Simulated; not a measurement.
# CH₆OSi₂: one molecule under many settings, part 2 of 2

Gaussian basis; the settings change from run to run. The steps go on from the part before.

## (9) wB97X/def2-mTZVPP

This run has multiplicity 3, restricted open-shell orbitals, atoms shaken by 0.08 Å.

The input, in.yaml:

```yaml
crystal:
  periodic: [false, false, false]
  atoms:
    - {symbol: C, position_ang: [-1.205804, -0.125559, -1.276304]}
    - {symbol: Si, position_ang: [-0.198798, -1.106117, -0.101075]}
    - {symbol: O, position_ang: [0.477100, -0.439217, 0.965184]}
    - {symbol: Si, position_ang: [1.229973, 0.860207, 1.770842]}
    - {symbol: H, position_ang: [-0.445984, 0.694260, -1.848894]}
    - {symbol: H, position_ang: [-2.091783, 0.618145, -0.752415]}
    - {symbol: H, position_ang: [-1.610417, -0.651104, -1.995622]}
    - {symbol: H, position_ang: [-1.082273, -2.247719, 0.354629]}
    - {symbol: H, position_ang: [2.569231, 0.247092, 2.411398]}
    - {symbol: H, position_ang: [1.996883, 1.747118, 0.796591]}
basis:
  gaussian: {orbitals: def2-mTZVPP}
magnetization: {spin_polarized: false, initial_magnetization: 2}
hamiltonian: {xc: {name: wB97X}}
output: {forces: true}
```

Command:

```bash
> dft run in.yaml --threads 2 --pin off --events-out ev --progress --plain --max-ram 4352MiB
```

The log of the run:

```text
Functional definition: wB97X
  name "wB97X"
  cite "Chai & Head-Gordon, J. Chem. Phys. 128, 084106 (2008) doi:10.1063/1.2834918"
  cite "Becke, J. Chem. Phys. 107, 8554 (1997) doi:10.1063/1.475007"
  parameter omega = 0.3/bohr
  parameter cx = 0.157706
  parameter cx1 = 0.726479
  parameter cx2 = 1.04760
  parameter cx3 = -5.70635
  parameter cx4 = 13.2794
  parameter css1 = -4.33879
  parameter css2 = 18.2308
  parameter css3 = -31.7430
  parameter css4 = 17.2901
  parameter cos1 = 2.37031
  parameter cos2 = -11.3995
  parameter cos3 = 6.58405
  parameter cos4 = -3.78132
  # The coefficients of nought are those of the uniform gas.
  exchange = spin_sum(e_x_unif_sr(omega)*poly(b97_u_x, 1 - cx, cx1, cx2, cx3, cx4)) + cx*exact_x_sr(omega)
      + exact_x_lr(omega)
  correlation = spin_sum(e_c_pw_same_spin*poly(b97_u_same, 1, css1, css2, css3, css4))
      + integral(e_c_pw_opposite_spin*poly(b97_u_opposite, 1, cos1, cos2, cos3, cos4))
1178 factors; integrals over basis functions are off by at most 1.1e-3 eV
376 factors; integrals over basis functions are off by at most 4.2e-6 eV
mean field evaluation 1: about -18928.0845 eV, gradient 5.8e1 eV
mean field evaluation 2: about -18928.1114 eV, gradient 5.8e1 eV
mean field evaluation 4: about -18934.0210 eV, gradient 9.3e0 eV
mean field evaluation 8: about -18934.2215 eV, gradient 3.0e-1 eV
mean field evaluation 16: about -18934.2224 eV, gradient 1.0e-4 eV
mean field -18934.22241420 eV, -695.8198396450 hartree, gradient 2.6e-5 eV, S^2 2.000000; 0 other end points of the search recorded, 0 dependent functions left out
the calculation of the forces begins
reference -18934.22238929 eV, -695.8198387295 hartree; 25, 23 occupied and 102, 104 virtual orbitals, 1178 factors
Total energy: -18934.22238929 eV, -695.8198387295 hartree
Atom 0 at    -1.205804    -0.125559    -1.276304 Å, force     1.698540     8.104428     3.304846 eV/Å
Atom 1 at    -0.198798    -1.106117    -0.101075 Å, force    -5.452451    -7.184278    -9.174704 eV/Å
Atom 2 at     0.477100    -0.439217     0.965184 Å, force     5.974892     7.215250     9.901197 eV/Å
Atom 3 at     1.229973     0.860207     1.770842 Å, force     2.251678    -1.496286    -0.513772 eV/Å
Atom 4 at    -0.445984     0.694260    -1.848894 Å, force    -2.090839    -2.137049     1.537840 eV/Å
Atom 5 at    -2.091783     0.618145    -0.752415 Å, force     2.419209    -2.187369    -1.435423 eV/Å
Atom 6 at    -1.610417    -0.651104    -1.995622 Å, force    -2.327893    -2.946828    -3.790798 eV/Å
Atom 7 at    -1.082273    -2.247719     0.354629 Å, force     0.181311     0.269049     0.200173 eV/Å
Atom 8 at     2.569231     0.247092     2.411398 Å, force    -1.694973     0.386757    -0.062503 eV/Å
Atom 9 at     1.996883     1.747118     0.796591 Å, force    -0.959474    -0.023676     0.033144 eV/Å
Dipole moment:     0.011588     0.413032     0.190115 e Å
```

It took 7.5 s on 2 threads of Intel Xeon 6975P-C, shared host; peak memory 0.47 GiB.

Largest force 13.631 eV/Å, dipole 2.18 D.

## (10) r2SCAN50/def2-mTZVP

The input, in.yaml:

```yaml
crystal:
  periodic: [false, false, false]
  atoms:
    - {symbol: C, position_ang: [-1.123107, -0.004014, -1.365426]}
    - {symbol: Si, position_ang: [-0.191538, -1.123139, -0.211925]}
    - {symbol: O, position_ang: [0.635483, -0.358973, 0.919679]}
    - {symbol: Si, position_ang: [1.318543, 0.893813, 1.795201]}
    - {symbol: H, position_ang: [-0.447853, 0.653596, -1.914963]}
    - {symbol: H, position_ang: [-1.801183, 0.621149, -0.770975]}
    - {symbol: H, position_ang: [-1.713844, -0.582074, -2.078723]}
    - {symbol: H, position_ang: [-0.999052, -2.234499, 0.358188]}
    - {symbol: H, position_ang: [2.484331, 0.264820, 2.498799]}
    - {symbol: H, position_ang: [1.921019, 1.818221, 0.773042]}
basis:
  gaussian: {orbitals: def2-mTZVP}
hamiltonian: {xc: {name: r2SCAN50}}
output: {forces: true}
```

Launched as before.

The log of the run:

```text
Functional definition: r2SCAN50
  name "r2SCAN50"
  cite "Bursch, Neugebauer, Ehlert & Grimme, J. Chem. Phys. 156, 134105 (2022) doi:10.1063/5.0086040"
  cite "Furness, Kaplan, Ning, Perdew & Sun, J. Phys. Chem. Lett. 11, 8208 (2020) doi:10.1021/acs.jpclett.0c02405"
  cite "Furness, Kaplan, Ning, Perdew & Sun, J. Phys. Chem. Lett. 11, 9248 (2020) doi:10.1021/acs.jpclett.0c03077"
  parent r2scan
  parameter a = 0.5
  parameter k0 = 0.174
  parameter k1 = 0.065
  parameter a1 = 4.9479
  exchange = (1 - a)*r2scan_x(k0 = k0, k1 = k1, a1 = a1) + a*exact_x
  correlation = r2scan_c
967 factors; integrals over basis functions are off by at most 1.0e-3 eV
mean field evaluation 1: about -18925.9661 eV, gradient 5.5e1 eV
mean field evaluation 2: about -18919.3040 eV, gradient 7.4e1 eV
mean field evaluation 4: about -18932.1229 eV, gradient 9.2e0 eV
mean field evaluation 8: about -18932.5133 eV, gradient 8.0e-1 eV
mean field evaluation 16: about -18932.5159 eV, gradient 7.6e-5 eV
mean field -18932.51585318 eV, -695.7571246844 hartree, gradient 7.6e-5 eV, S^2 0.000000; 0 other end points of the search recorded, 0 dependent functions left out
the calculation of the forces begins
reference -18932.51586143 eV, -695.7571249874 hartree; 24, 24 occupied and 81, 81 virtual orbitals, 967 factors
Total energy: -18932.51586143 eV, -695.7571249874 hartree
Atom 0 at    -1.123107    -0.004014    -1.365426 Å, force     0.009271    -0.011888    -0.098759 eV/Å
Atom 1 at    -0.191538    -1.123139    -0.211925 Å, force    -0.021549     0.343306     0.558642 eV/Å
Atom 2 at     0.635483    -0.358973     0.919679 Å, force    -0.145181    -0.217762    -0.360859 eV/Å
Atom 3 at     1.318543     0.893813     1.795201 Å, force     0.077711    -0.056038    -0.086944 eV/Å
Atom 4 at    -0.447853     0.653596    -1.914963 Å, force    -0.233681    -0.171444     0.139171 eV/Å
Atom 5 at    -1.801183     0.621149    -0.770975 Å, force     0.187424    -0.164698    -0.183763 eV/Å
Atom 6 at    -1.713844    -0.582074    -2.078723 Å, force     0.146741     0.218704     0.180212 eV/Å
Atom 7 at    -0.999052    -2.234499     0.358188 Å, force     0.168049     0.127065    -0.137386 eV/Å
Atom 8 at     2.484331     0.264820     2.498799 Å, force    -0.140789     0.081920    -0.124390 eV/Å
Atom 9 at     1.921019     1.818221     0.773042 Å, force    -0.047997    -0.149166     0.114076 eV/Å
Dipole moment:    -0.403927    -0.261904    -0.570399 e Å
```

Run time: 3.1 s. Hardware: 2 threads of Intel Xeon 6975P-C, shared host.

Largest force 0.656 eV/Å, dipole 3.59 D.

## (11) All runs side by side

```tsv
level	charge	multiplicity	geometry	functions	energy (eV)	time
CAM-B3LYP/def2-mTZVPP	-1	2	scaled, point charge	127	-18940.375	13 s
B2PLYP/ANO-RCC-VTZP	0	1	relaxed	212	-18964.522	15 s
SPW92/def2-TZVP	1	2	shaken	172	-18842.401	2.7 s
PBE-QIDH/x2c-TZVPPall	0	1	relaxed	230	-18957.236	13 s
BHLYP/ANO-RCC-VTZP	0	1	shaken	212	-18926.682	3.2 s
B3LYP/cc-pVTZ	0	1	shaken	212	-18939.676	2.6 s
B3LYP/cc-pVDZ	0	1	shaken	94	-18936.881	1.4 s
wB97X/def2-mTZVPP	0	3	shaken	127	-18934.222	7.5 s
r2SCAN50/def2-mTZVP	0	1	relaxed	105	-18932.516	3.1 s
```

## (12) Outcome

The summary covers parts 1 to 2.

```
                                         quantity                      value
                                             runs                          9
                                         quickest       B3LYP/cc-pVDZ, 1.4 s
                                          slowest  B2PLYP/ANO-RCC-VTZP, 15 s
spread of total energies, same state and geometry                    32.0 eV
                  dipole, same state and geometry             2.42 to 3.59 D
```

Run time spans a factor of 11, from B3LYP/cc-pVDZ to B2PLYP/ANO-RCC-VTZP. The jobs differ in tasks and options as well as level. The totals spread over 32 eV; they can't be compared across methods or bases. Some of these runs are scalar-relativistic and others not, which shifts the totals of all-electron atoms past neon by eV; core potentials, where a basis has them, take the core out of the total altogether. At the PBE0-D4/def2-TZVP geometry and in the same state, runs without warnings or point charges leave forces up to 0.66 eV/Å (r2SCAN50/def2-mTZVP), against 2.6 eV/Å where the atoms were moved.
